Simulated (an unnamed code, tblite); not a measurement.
# C₆H₉Br₃MnN₃−: spin states and exact exchange, part 3 of 4

Aim: set other spin states of C₆H₉Br₃MnN₃− against its sextet, on many levels of theory.

unnamed code, Gaussian basis; as each input shows.

## 18. Relaxing the quartet

File in.yaml:

```yaml
crystal:
  periodic: [false, false, false]
  atoms:
    - {symbol: Mn, position_ang: [0.983250, 0.770039, -1.011186]}
    - {symbol: Br, position_ang: [-0.161266, 1.247122, 1.162686]}
    - {symbol: Br, position_ang: [-0.261952, -0.290192, -2.821832]}
    - {symbol: Br, position_ang: [3.289536, -0.012123, -0.537892]}
    - {symbol: N, position_ang: [-5.551668, -0.508827, -0.308657]}
    - {symbol: C, position_ang: [-4.395111, -0.697576, -0.261198]}
    - {symbol: C, position_ang: [-2.961678, -0.934028, -0.200807]}
    - {symbol: H, position_ang: [-2.457854, -0.192480, 0.456550]}
    - {symbol: H, position_ang: [-2.492291, -0.834151, -1.203806]}
    - {symbol: H, position_ang: [-2.753442, -1.951461, 0.188727]}
    - {symbol: N, position_ang: [1.508629, 2.979141, -1.506841]}
    - {symbol: C, position_ang: [2.103465, 3.264113, -0.534670]}
    - {symbol: C, position_ang: [2.818856, 3.464885, 0.708897]}
    - {symbol: H, position_ang: [3.566881, 2.644494, 0.782227]}
    - {symbol: H, position_ang: [2.092074, 3.344687, 1.540170]}
    - {symbol: H, position_ang: [3.310731, 4.456760, 0.751885]}
    - {symbol: N, position_ang: [-1.115766, -4.330110, 1.125054]}
    - {symbol: C, position_ang: [-0.369387, -3.498818, 0.767439]}
    - {symbol: C, position_ang: [0.532167, -2.450637, 0.319094]}
    - {symbol: H, position_ang: [0.388136, -1.526315, 0.920291]}
    - {symbol: H, position_ang: [0.333059, -2.190603, -0.743633]}
    - {symbol: H, position_ang: [1.593623, -2.753911, 0.407492]}
basis:
  gaussian: {orbitals: def2-SVP}
total_charge: -1
magnetization: {spin_polarized: true, initial_magnetization: 3}
hamiltonian: {xc: pbe, dispersion: d4}
scf: {lower_state_search: "off"}
output: {orbitals: {seedname: orbitals}}
relax: {f_tol: 0.03, max_steps: 70}
```

Command:

```sh
$ dft run in.yaml --threads 2 --pin off --events-out ev --progress --plain --max-ram 32768MiB --backend cuda --devices 0, --max-vram 18GiB
```

Output:

```text
Functional definition: PBE
  name "PBE"
  cite "Perdew, Burke & Ernzerhof, Phys. Rev. Lett. 77, 3865 (1996) doi:10.1103/PhysRevLett.77.3865"
  parent pbe
  parameter kappa = 0.804
  parameter beta = 0.06672455060314922
  exchange = pbe_x(kappa = kappa, mu = beta*pi^2/3)
  correlation = pbe_c(beta = beta)
these checks for a lower state are left out or cut short: stability, starts, cluster_reference, orbital_swaps, neighbouring_geometries, increment
3448 factors; their error is unknown
mean field evaluation 1: about -252193.2855 eV, gradient 7.0e1 eV
mean field evaluation 2: about -251895.1128 eV, gradient 1.7e2 eV
mean field evaluation 4: about -251928.3905 eV, gradient 2.3e2 eV
mean field evaluation 8: about -252214.6526 eV, gradient 5.0e0 eV
mean field evaluation 16: about -252214.6409 eV, gradient 2.0e-2 eV
mean field -252214.64114846 eV, -9268.7171049820 hartree, gradient 1.0e-6 eV, S^2 4.686284; 0 other end points of the search recorded, 0 dependent functions left out
the calculation of the forces begins
reference -252214.64121631 eV, -9268.7171074756 hartree; 100, 97 occupied and 198, 201 virtual orbitals, 3448 factors
relax step   1: F+E_penalty+E_count = -252215.40574471 eV  Δ(F+E_penalty+E_count) = +0.000e0 eV  max|allowed force component| = 4.263e-1 eV/Å  Δτ_max = 0.0000 Å  (110 SCF iters, accepted)
these checks for a lower state are left out or cut short: stability, starts, cluster_reference, orbital_swaps, neighbouring_geometries, increment
3448 factors; their error is unknown
mean field evaluation 32: about -252214.6898 eV, gradient 1.2e-3 eV
mean field -252214.68984905 eV, -9268.7188946958 hartree, gradient 1.0e-6 eV, S^2 4.664395; 0 other end points of the search recorded, 0 dependent functions left out
the calculation of the forces begins
reference -252214.68991688 eV, -9268.7188971885 hartree; 100, 97 occupied and 198, 201 virtual orbitals, 3448 factors
relax step   2: F+E_penalty+E_count = -252215.46226274 eV  Δ(F+E_penalty+E_count) = -5.652e-2 eV  max|allowed force component| = 3.195e-1 eV/Å  Δτ_max = 0.1360 Å  (60 SCF iters, accepted)
these checks for a lower state are left out or cut short: stability, starts, cluster_reference, orbital_swaps, neighbouring_geometries, increment
3448 factors; their error is unknown
mean field -252214.71658461 eV, -9268.7198772093 hartree, gradient 1.6e-6 eV, S^2 4.613460; 0 other end points of the search recorded, 0 dependent functions left out
the calculation of the forces begins
reference -252214.71665222 eV, -9268.7198796941 hartree; 100, 97 occupied and 198, 201 virtual orbitals, 3448 factors
relax step   3: F+E_penalty+E_count = -252215.51166083 eV  Δ(F+E_penalty+E_count) = -4.940e-2 eV  max|allowed force component| = 6.305e-1 eV/Å  Δτ_max = 0.1907 Å  (57 SCF iters, accepted)
[... from here on, the SCF cycles and remarks between the steps are left out ...]
relax step   4: F+E_penalty+E_count = -252215.52466192 eV  Δ(F+E_penalty+E_count) = -1.300e-2 eV  max|allowed force component| = 7.591e-1 eV/Å  Δτ_max = 0.1606 Å  (49 SCF iters, accepted)
relax step   5: F+E_penalty+E_count = -252215.57732147 eV  Δ(F+E_penalty+E_count) = -5.266e-2 eV  max|allowed force component| = 8.819e-1 eV/Å  Δτ_max = 0.1123 Å  (48 SCF iters, accepted)
relax step   6: F+E_penalty+E_count = -252215.71117449 eV  Δ(F+E_penalty+E_count) = -1.339e-1 eV  max|allowed force component| = 1.399e0 eV/Å  Δτ_max = 0.1958 Å  (52 SCF iters, accepted)
relax step   7: F+E_penalty+E_count = -252215.81263451 eV  Δ(F+E_penalty+E_count) = -1.015e-1 eV  max|allowed force component| = 1.858e0 eV/Å  Δτ_max = 0.1951 Å  (44 SCF iters, accepted)
relax step   8: F+E_penalty+E_count = -252215.96812563 eV  Δ(F+E_penalty+E_count) = -1.555e-1 eV  max|allowed force component| = 7.066e-1 eV/Å  Δτ_max = 0.1173 Å  (42 SCF iters, accepted)
relax step   9: F+E_penalty+E_count = -252216.06153169 eV  Δ(F+E_penalty+E_count) = -9.341e-2 eV  max|allowed force component| = 5.783e-1 eV/Å  Δτ_max = 0.1998 Å  (34 SCF iters, accepted)
relax step  10: F+E_penalty+E_count = -252216.11731738 eV  Δ(F+E_penalty+E_count) = -5.579e-2 eV  max|allowed force component| = 1.803e-1 eV/Å  Δτ_max = 0.0972 Å  (32 SCF iters, accepted)
relax step  11: F+E_penalty+E_count = -252216.12583041 eV  Δ(F+E_penalty+E_count) = -8.513e-3 eV  max|allowed force component| = 1.224e-1 eV/Å  Δτ_max = 0.0947 Å  (30 SCF iters, accepted)
relax step  12: F+E_penalty+E_count = -252216.13296760 eV  Δ(F+E_penalty+E_count) = -7.137e-3 eV  max|allowed force component| = 1.435e-1 eV/Å  Δτ_max = 0.0990 Å  (30 SCF iters, accepted)
relax step  13: F+E_penalty+E_count = -252216.13801103 eV  Δ(F+E_penalty+E_count) = -5.043e-3 eV  max|allowed force component| = 1.174e-1 eV/Å  Δτ_max = 0.1029 Å  (29 SCF iters, accepted)
relax step  14: F+E_penalty+E_count = -252216.14097565 eV  Δ(F+E_penalty+E_count) = -2.965e-3 eV  max|allowed force component| = 1.528e-1 eV/Å  Δτ_max = 0.1481 Å  (31 SCF iters, accepted)
relax step  15: F+E_penalty+E_count = -252216.14349789 eV  Δ(F+E_penalty+E_count) = -2.522e-3 eV  max|allowed force component| = 8.397e-2 eV/Å  Δτ_max = 0.0401 Å  (27 SCF iters, accepted)
relax step  16: F+E_penalty+E_count = -252216.14531641 eV  Δ(F+E_penalty+E_count) = -1.819e-3 eV  max|allowed force component| = 5.648e-2 eV/Å  Δτ_max = 0.0793 Å  (27 SCF iters, accepted)
relax step  17: F+E_penalty+E_count = -252216.14676128 eV  Δ(F+E_penalty+E_count) = -1.445e-3 eV  max|allowed force component| = 2.466e-2 eV/Å  Δτ_max = 0.0375 Å  (27 SCF iters, accepted)
relax step  18: F+E_penalty+E_count = -252216.14765753 eV  Δ(F+E_penalty+E_count) = -8.962e-4 eV  max|allowed force component| = 4.108e-2 eV/Å  Δτ_max = 0.0603 Å  (26 SCF iters, accepted)
relax step  19: F+E_penalty+E_count = -252216.14799938 eV  Δ(F+E_penalty+E_count) = -3.419e-4 eV  max|allowed force component| = 7.710e-2 eV/Å  Δτ_max = 0.0548 Å  (29 SCF iters, accepted)
relax step  20: F+E_penalty+E_count = -252216.14846004 eV  Δ(F+E_penalty+E_count) = -4.607e-4 eV  max|allowed force component| = 5.299e-2 eV/Å  Δτ_max = 0.0239 Å  (27 SCF iters, accepted)
relax step  21: F+E_penalty+E_count = -252216.14906854 eV  Δ(F+E_penalty+E_count) = -6.085e-4 eV  max|allowed force component| = 3.373e-2 eV/Å  Δτ_max = 0.0458 Å  (26 SCF iters, accepted)
relax step  22: F+E_penalty+E_count = -252216.14936386 eV  Δ(F+E_penalty+E_count) = -2.953e-4 eV  max|allowed force component| = 9.626e-2 eV/Å  Δτ_max = 0.0672 Å  (24 SCF iters, accepted)
relax step  23: F+E_penalty+E_count = -252216.14930100 eV  Δ(F+E_penalty+E_count) = +6.286e-5 eV  max|allowed force component| = 1.336e-1 eV/Å  Δτ_max = 0.0354 Å  (26 SCF iters, rejected (line search))
relax step  24: F+E_penalty+E_count = -252216.14977005 eV  Δ(F+E_penalty+E_count) = -4.062e-4 eV  max|allowed force component| = 3.734e-2 eV/Å  Δτ_max = 0.0172 Å  (28 SCF iters, accepted)
relax step  25: F+E_penalty+E_count = -252216.14998088 eV  Δ(F+E_penalty+E_count) = -2.108e-4 eV  max|allowed force component| = 2.882e-2 eV/Å  Δτ_max = 0.0372 Å  (26 SCF iters, accepted)
relax step  26: F+E_penalty+E_count = -252216.15014746 eV  Δ(F+E_penalty+E_count) = -1.666e-4 eV  max|allowed force component| = 3.619e-2 eV/Å  Δτ_max = 0.0440 Å  (26 SCF iters, accepted)
these checks for a lower state are left out or cut short: stability, starts, cluster_reference, orbital_swaps, neighbouring_geometries, increment
3448 factors; their error is unknown
mean field -252215.35358122 eV, -9268.7432864029 hartree, gradient 3.0e-6 eV, S^2 3.885564; 0 other end points of the search recorded, 0 dependent functions left out
the calculation of the forces begins
reference -252215.35364995 eV, -9268.7432889288 hartree; 100, 97 occupied and 198, 201 virtual orbitals, 3448 factors
relax step  27: F+E_penalty+E_count = -252216.15021794 eV  Δ(F+E_penalty+E_count) = -7.049e-5 eV  max|allowed force component| = 2.870e-2 eV/Å  Δτ_max = 0.0207 Å  (27 SCF iters, accepted)
Total energy: -252216.15028668 eV, -9268.7725647885 hartree
Atom 0 at     1.056093     1.341200    -1.235819 Å, force     0.002721     0.003274     0.002172 eV/Å
Atom 1 at    -0.586001     1.645945     0.558504 Å, force     0.002229     0.003736     0.001591 eV/Å
Atom 2 at    -0.339986    -0.058060    -2.639273 Å, force     0.000897    -0.001775    -0.004319 eV/Å
Atom 3 at     3.076024     0.030126    -1.537382 Å, force    -0.001037    -0.001544    -0.000503 eV/Å
Atom 4 at    -5.717955    -1.092291    -0.417763 Å, force     0.017388    -0.000918     0.000409 eV/Å
Atom 5 at    -4.547560    -1.092050    -0.342952 Å, force    -0.009687     0.000251     0.001923 eV/Å
Atom 6 at    -3.096132    -1.094774    -0.247148 Å, force    -0.007650     0.001470    -0.001199 eV/Å
Atom 7 at    -2.726790    -0.211141     0.315064 Å, force    -0.000061    -0.001530     0.000102 eV/Å
Atom 8 at    -2.623237    -1.034821    -1.250218 Å, force     0.000540     0.000144    -0.001550 eV/Å
Atom 9 at    -2.741637    -2.014238     0.261639 Å, force    -0.000849     0.000045     0.001117 eV/Å
Atom 10 at     1.765825     3.153709    -1.392184 Å, force     0.003206    -0.006669     0.012752 eV/Å
Atom 11 at     2.156088     2.684487    -0.318798 Å, force    -0.003601     0.004160    -0.008721 eV/Å
Atom 12 at     2.944682     2.923849     0.902249 Å, force     0.003238     0.001926    -0.001035 eV/Å
Atom 13 at     3.741169     2.154315     0.963327 Å, force    -0.003262     0.001745    -0.001991 eV/Å
Atom 14 at     2.282771     2.792837     1.782349 Å, force    -0.000847     0.000348    -0.000053 eV/Å
Atom 15 at     3.396530     3.937874     0.915860 Å, force    -0.003167    -0.004578    -0.000358 eV/Å
Atom 16 at    -0.886660    -3.884741     1.488643 Å, force     0.024923     0.028698    -0.015166 eV/Å
Atom 17 at    -0.208089    -3.051656     1.016928 Å, force    -0.008405    -0.007956     0.002765 eV/Å
Atom 18 at     0.604592    -2.003664     0.421170 Å, force     0.003036    -0.024785    -0.003463 eV/Å
Atom 19 at     0.369588    -1.018382     0.877669 Å, force     0.001057    -0.000372    -0.000507 eV/Å
Atom 20 at     0.393455    -1.903114    -0.665285 Å, force     0.005785    -0.001576     0.019659 eV/Å
Atom 21 at     1.687222    -2.205400     0.543409 Å, force    -0.026454     0.005904    -0.003624 eV/Å
Dipole moment:     1.412265     0.648780     0.308440 e Å
Checks for a lower state left out: stability, starts, cluster_reference, orbital_swaps, neighbouring_geometries, increment
```

Wall time 1.8 min (1 × H100 (card shared with other runs) with 2 threads of AMD EPYC 7R13, shared host); peak host memory 0.99 GiB.

Along the way:

```
step  energy from step 1 (eV)  largest force component (eV/Å)
   1                   0.0000                          0.4263
   2                  -0.0565                          0.3195
   3                  -0.1059                          0.6305
   4                  -0.1189                          0.7591
   5                  -0.1716                          0.8819
   6                  -0.3054                          1.3989
   7                  -0.4069                          1.8577
   8                  -0.5624                          0.7066
   9                  -0.6558                          0.5783
  10                  -0.7116                          0.1803
  11                  -0.7201                          0.1224
  12                  -0.7272                          0.1435
  13                  -0.7323                          0.1174
  14                  -0.7352                          0.1528
  15                  -0.7378                          0.0840
  16                  -0.7396                          0.0565
  17                  -0.7410                          0.0247
  18                  -0.7419                          0.0411
  19                  -0.7423                          0.0771
  20                  -0.7427                          0.0530
  21                  -0.7433                          0.0337
  22                  -0.7436                          0.0963
  23                  -0.7436                          0.1336
  24                  -0.7440                          0.0373
  25                  -0.7442                          0.0288
  26                  -0.7444                          0.0362
  27                  -0.7445                          0.0287
```

The force was under the threshold of 0.03 eV/Å already at step 17, but the program went on to step 27.

Close pairs (by a distance rule), those that changed most:

```
   bond  before (Å)  after (Å)  change (Å)
Mn1–C12       2.775      1.964      -0.812
Mn1–N11       2.324      1.953      -0.371
N11–C12       1.175      1.235      +0.060
Mn1–Br4       2.481      2.427      -0.054
Mn1–Br2       2.503      2.451      -0.051
C12–C13       1.449      1.473      +0.024
Mn1–Br3       2.440      2.424      -0.016
C13–H14       1.113      1.109      -0.003
```

## 19. Quartet, first pass, PBE-D4/def2-SVP

File in.yaml:

```yaml
crystal:
  periodic: [false, false, false]
  atoms:
    - {symbol: Mn, position_ang: [1.056093, 1.341200, -1.235819]}
    - {symbol: Br, position_ang: [-0.586001, 1.645945, 0.558504]}
    - {symbol: Br, position_ang: [-0.339986, -0.058060, -2.639273]}
    - {symbol: Br, position_ang: [3.076024, 0.030126, -1.537382]}
    - {symbol: N, position_ang: [-5.717955, -1.092291, -0.417763]}
    - {symbol: C, position_ang: [-4.547560, -1.092050, -0.342952]}
    - {symbol: C, position_ang: [-3.096132, -1.094774, -0.247148]}
    - {symbol: H, position_ang: [-2.726790, -0.211141, 0.315064]}
    - {symbol: H, position_ang: [-2.623237, -1.034821, -1.250218]}
    - {symbol: H, position_ang: [-2.741637, -2.014238, 0.261639]}
    - {symbol: N, position_ang: [1.765825, 3.153709, -1.392184]}
    - {symbol: C, position_ang: [2.156088, 2.684487, -0.318798]}
    - {symbol: C, position_ang: [2.944682, 2.923849, 0.902249]}
    - {symbol: H, position_ang: [3.741169, 2.154315, 0.963327]}
    - {symbol: H, position_ang: [2.282771, 2.792837, 1.782349]}
    - {symbol: H, position_ang: [3.396530, 3.937874, 0.915860]}
    - {symbol: N, position_ang: [-0.886660, -3.884741, 1.488643]}
    - {symbol: C, position_ang: [-0.208089, -3.051656, 1.016928]}
    - {symbol: C, position_ang: [0.604592, -2.003664, 0.421170]}
    - {symbol: H, position_ang: [0.369588, -1.018382, 0.877669]}
    - {symbol: H, position_ang: [0.393455, -1.903114, -0.665285]}
    - {symbol: H, position_ang: [1.687222, -2.205400, 0.543409]}
basis:
  gaussian: {orbitals: def2-SVP, initial_orbitals: start.molden}
total_charge: -1
magnetization: {spin_polarized: true, initial_magnetization: 3}
hamiltonian: {xc: pbe, dispersion: d4}
output: {orbitals: {seedname: orbitals}}
```

Same command.

Output (excerpt; [...] marks lines left out):

```text
Functional definition: PBE
  name "PBE"
  cite "Perdew, Burke & Ernzerhof, Phys. Rev. Lett. 77, 3865 (1996) doi:10.1103/PhysRevLett.77.3865"
  parent pbe
[...]
3448 factors; their error is unknown
[...]
mean field -252215.35351629 eV, -9268.7432840167 hartree, gradient 2.5e-5 eV, S^2 3.885564; 5 other end points of the search recorded, 0 dependent functions left out
reference -252215.35358495 eV, -9268.7432865399 hartree; 100, 97 occupied and 198, 201 virtual orbitals, 3448 factors
Total energy: -252216.15022163 eV, -9268.7725623981 hartree
```

Wall time 18 s (1 × H100 (card shared with other runs) with 2 threads of AMD EPYC 7R13, shared host); peak host memory 1 GiB.

HOMO -1.74 eV, LUMO -0.97 eV (over both spins); ⟨S²⟩ 3.886 (pure: 3.75).

## 20. Quartet, GFN1-xTB

Tight binding, by tblite at 300 K electronic temperature and without a spin-polarisation term:

```python
tblite.interface.Calculator('GFN1-xTB', numbers, positions, charge=-1, uhf=3).singlepoint()
```

Energy -1123.8203 eV.

## 21. Quartet, GFN2-xTB

Tight binding, by tblite at 300 K electronic temperature and without a spin-polarisation term:

```python
tblite.interface.Calculator('GFN2-xTB', numbers, positions, charge=-1, uhf=3).singlepoint()
```

Energy -1131.7490 eV.

## 22. Quartet, PBE0-D4/def2-TZVP

Changes to in.yaml since step 19:

```diff
@@ -26,6 +26,7 @@
 basis:
-  gaussian: {orbitals: def2-SVP, initial_orbitals: start.molden}
+  gaussian: {orbitals: def2-TZVP, fitting: {mean_field: def2-universal-jkfit}, initial_orbitals: start.molden}
 total_charge: -1
 magnetization: {spin_polarized: true, initial_magnetization: 3}
-hamiltonian: {xc: pbe, dispersion: d4}
+hamiltonian: {xc: pbe0, dispersion: d4}
+scf: {omitted_lower_state_checks: [starts]}
 output: {orbitals: {seedname: orbitals}}
```

Same command.

Output (excerpt; [...] marks lines left out):

```text
Functional definition: PBE0
  name "PBE0"
  cite "Adamo & Barone, J. Chem. Phys. 110, 6158 (1999) doi:10.1063/1.478522"
  cite "Perdew, Burke & Ernzerhof, Phys. Rev. Lett. 77, 3865 (1996) doi:10.1103/PhysRevLett.77.3865"
  parent pbe
[...]
1905 factors; integrals over basis functions are off by at most 4.3e-1 eV
[...]
mean field -252264.96143326 eV, -9270.5663413400 hartree, gradient 2.3e-5 eV, S^2 4.099170; 0 other end points of the search recorded, 0 dependent functions left out
reference -252264.96147875 eV, -9270.5663430119 hartree; 100, 97 occupied and 422, 425 virtual orbitals, 1905 factors
Total energy: -252265.66841043 eV, -9270.5923222719 hartree
Checks for a lower state left out: starts
```

Wall time 12 s (1 × H100 (card shared with other runs) with 2 threads of AMD EPYC 7R13, shared host); peak host memory 1.1 GiB.

From the report: HOMO -3.27 eV, LUMO -0.69 eV (over both spins); ⟨S²⟩ 4.099 (pure: 3.75). Doubts: spin contamination.

## 23. Quartet, PBE-D4/def2-TZVP

Changes to in.yaml since step 22:

```diff
@@ -29,3 +29,3 @@
 magnetization: {spin_polarized: true, initial_magnetization: 3}
-hamiltonian: {xc: pbe0, dispersion: d4}
+hamiltonian: {xc: pbe, dispersion: d4}
 scf: {omitted_lower_state_checks: [starts]}
```

Same command.

Output (excerpt; [...] marks lines left out):

```text
Functional definition: PBE
  name "PBE"
  cite "Perdew, Burke & Ernzerhof, Phys. Rev. Lett. 77, 3865 (1996) doi:10.1103/PhysRevLett.77.3865"
  parent pbe
[...]
1905 factors; integrals over basis functions are off by at most 4.3e-1 eV
[...]
mean field -252257.48029644 eV, -9270.2914146327 hartree, gradient 2.5e-5 eV, S^2 3.881635; 0 other end points of the search recorded, 0 dependent functions left out
reference -252257.48035794 eV, -9270.2914168930 hartree; 100, 97 occupied and 422, 425 virtual orbitals, 1905 factors
Total energy: -252258.27699463 eV, -9270.3206927512 hartree
Checks for a lower state left out: starts
```

Wall time 8 s (1 × H100 (card shared with other runs) with 2 threads of AMD EPYC 7R13, shared host); peak host memory 1.1 GiB.

From the report: HOMO -2.02 eV, LUMO -1.24 eV (over both spins); ⟨S²⟩ 3.882 (pure: 3.75).

## 24. Quartet, r2SCAN-D4/def2-TZVP

Changes to in.yaml since step 23:

```diff
@@ -29,3 +29,3 @@
 magnetization: {spin_polarized: true, initial_magnetization: 3}
-hamiltonian: {xc: pbe, dispersion: d4}
+hamiltonian: {xc: r2scan, dispersion: d4}
 scf: {omitted_lower_state_checks: [starts]}
```

Launched as before.

Output (excerpt; [...] marks lines left out):

```text
Functional definition: r2SCAN
  name "r2SCAN"
  cite "Furness, Kaplan, Ning, Perdew & Sun, J. Phys. Chem. Lett. 11, 8208 (2020) doi:10.1021/acs.jpclett.0c02405"
  cite "Furness, Kaplan, Ning, Perdew & Sun, J. Phys. Chem. Lett. 11, 9248 (2020) doi:10.1021/acs.jpclett.0c03077"
  parent r2scan
[...]
1905 factors; integrals over basis functions are off by at most 4.3e-1 eV
[...]
mean field -252300.97997700 eV, -9271.8899984083 hartree, gradient 2.3e-5 eV, S^2 3.999174; 0 other end points of the search recorded, 0 dependent functions left out
reference -252300.97999771 eV, -9271.8899991695 hartree; 100, 97 occupied and 422, 425 virtual orbitals, 1905 factors
Total energy: -252301.20998807 eV, -9271.8984511593 hartree
Checks for a lower state left out: starts
```

Wall time 8 s (1 × H100 (card shared with other runs) with 2 threads of AMD EPYC 7R13, shared host); peak host memory 1.2 GiB.

From the report: HOMO -2.25 eV, LUMO -1.46 eV (over both spins); ⟨S²⟩ 3.999 (pure: 3.75). Doubts: spin contamination.

(Part 3 of 4 ends here.)
